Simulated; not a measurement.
# BiAsSe: what a guessed cell relaxes into, part 3 of 3

The task: take a trial cell of BiAsSe to zero force and stress.

DFT PBE, scalar-relativistic, plane waves, PAW. The steps go on from the part before.

## 5. Variant: scf.algorithm direct_min

Input file input.yaml:

```yaml
crystal:
  lattice:
    - [3.6132930187, 0.0, 0.0]
    - [-1.8066465094, 3.1292035455, 0.0]
    - [0.0, 0.0, 7.0926333249]
  atoms:
    - { symbol: Bi, position: [0.0, 0.0, 0.2976608508] }
    - { symbol: As, position: [0.6666666667, 0.3333333333, 0.962017239] }
    - { symbol: Se, position: [0.3333333333, 0.6666666667, 0.7403219301] }
basis:
  ecutwfc: 420
kpoints:
  mp_grid: { grid: [12, 12, 8] }
hamiltonian:
  xc: pbe
scf:
  occupations: { method: gaussian, width: 0.1 }
  algorithm: direct_min
output:
  forces: true
  eigenvalues: true
  stress: true
```

Run with:

```bash
> dft run input.yaml --threads 1 --pin off --max-ram 2560MiB --backend cpu --events-out ev --progress --plain --runs-dir out
```

The program printed (excerpt; [...] marks lines left out):

```text
Warning: RAYON_NUM_THREADS=1 ignored (pool sized by the plan → 1); use --threads N
[...]
Pseudopotentials: kind: paw
Pseudopotential: Bi, paw, valence charge 15, recommended cutoff 420 eV (normal), Bi.paw
Pseudopotential: As, paw, valence charge 15, recommended cutoff 420 eV (normal), As.paw
Pseudopotential: Se, paw, valence charge 16, recommended cutoff 420 eV (normal), Se.paw
Functional definition: PBE
[...]
Crystal: 3 atoms, lattice volume = 80.194 Å³
[...]
Fermi energy:    9.881006 eV
[...]
--- Forces (eV/Å), atoms counted from 1 ---
  atom   1  Bi    -0.00000000    -0.00000000     0.00075922
  atom   2  As    -0.00000000     0.00000000     0.00278513
  atom   3  Se    -0.00000000    -0.00000000    -0.00369285
[...]
--- Stress (GPa, compression-positive) ---
        0.008272      -0.000000       0.000000
        0.000000       0.008272       0.000000
        0.000000       0.000000       0.009426
  P = ⅓ Tr σ = 0.0087 GPa (0.087 kbar)
--- Band table (eV; the first three rows and the last of 131) ---
[...]
```

Wall time 77 s (1 thread of Intel Xeon at 2.70GHz, shared host); peak memory 0.83 GiB.

| run | ending | energy change | pressure (GPa) | gap (eV) | force (eV/Å) | cycles | time |
| --- | --- | --- | --- | --- | --- | --- | --- |
| step 4 | converged | 0 | 0.0 | 0.00 | 0.00 | - | 4.6 min |
| variant | converged | 0.0 meV/atom | 0.0 | 0.00 | 0.00 | 6 | 77 s |

Same state: the changed solver leaves the energy within 0.5 meV/atom.

## 6. Outcome

This closing draws on all 3 parts. Changes of volume or cell count from the first structure of part 1.

```
                              quantity                                                                       value
symmetry at the end (tolerance 0.05 Å)                                                  space group P3m1 (No. 156)
                     conventional cell  a = 3.613 Å, b = 3.613 Å, c = 7.093 Å, α = 90.00°, β = 90.00°, γ = 120.00°
                                volume                                                               26.73 Å³/atom
              energy over the elements                                                               +0.12 eV/atom
                       gap on the mesh                                                                none (metal)
```

What this shows: The space group P3m1 (No. 156) is kept, and the volume per atom shrinks by 12.7 % from the first guess. The formation energy is positive, so the separate elements lie lower. No finished test with a distortion of lower symmetry is shown, so the end may be a saddle point. Spin-orbit coupling is left out for Bi. Layers here are held mostly by dispersion, which this level lacks, so their spacing and the stiffness across them are unreliable there.
